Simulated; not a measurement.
Crystal: Ni3S2.

```
Ni S
1.0
     1.69720    0.97988    6.90712
    -1.69720    0.97988    6.90712
     0.00000   -1.95976    6.90712
Ni S
3 2
Direct
  0.48998 0.48998 0.48998
  0.00923 0.00923 0.00923
  0.89492 0.89492 0.89492
  0.11283 0.11283 0.11283
  0.61804 0.61804 0.61804
```

The cell comes from a database or a generator and needn't be the stable form of this composition.

```yaml
Program: an electronic-structure code
Task: single point
Functional: PBE
Potentials_or_basis: built-in PAW
Cutoff: "420 eV (not typed: the program's choice for these potentials)"
k_mesh: 9 × 9 × 9
Occupations: fermi-dirac, width 0.05 eV
Spin: collinear spin, ferromagnetic start
Starting_moments: "[1.0, 1.0, 1.0, 0.0, 0.0] μB"
```

On this cell: pressure 1.5 GPa; largest force 0.094 eV/Å; net moment 0.00 μB per cell; band gap on the k mesh none (metal or under the smearing width).

The same run follows on a disturbed copy (atoms moved at random, drawn with an rms of 0.05 Å):

```
Ni S
1.0
     1.69720    0.97988    6.90712
    -1.69720    0.97988    6.90712
     0.00000   -1.95976    6.90712
Ni S
3 2
Direct
  0.48266 0.49501 0.49354
  0.00147 0.01738 0.00613
  0.89352 0.90338 0.88553
  0.12174 0.11097 0.10318
  0.62195 0.61905 0.61475
```

Question: What changes?

Answer: The energy (extrapolated to zero smearing) moves by +4.0 meV/atom; pressure 1.5 GPa; largest force 0.520 eV/Å; net moment 0.00 μB per cell; band gap on the k mesh none (metal or under the smearing width).

Forces on the atoms (eV/Å):
```
Ni   0.318  0.388 -0.137
Ni   0.139  0.011  0.083
Ni   0.078 -0.126  0.170
S   -0.345 -0.305  0.053
S   -0.190  0.031 -0.168
```

Stress tensor (GPa, compression positive):
```
 0.87 -0.91  0.51
-0.91  1.43  0.18
 0.51  0.18  2.11
```

Caveats: the starting moments weren't kept.

Time and hardware: of two timed runs behind this (PBE single point; inputs of 5 atoms), the shorter took 59 s of wall time and the longer 3.3 min, on 2 threads of Arm Neoverse V1. Launch command: `dft run input.yaml --threads 2 --pin off --max-ram 5120MiB --backend cpu --events-out ev --progress --plain --runs-dir out`. The hosts were shared, so the times are rough. The program was a development build.
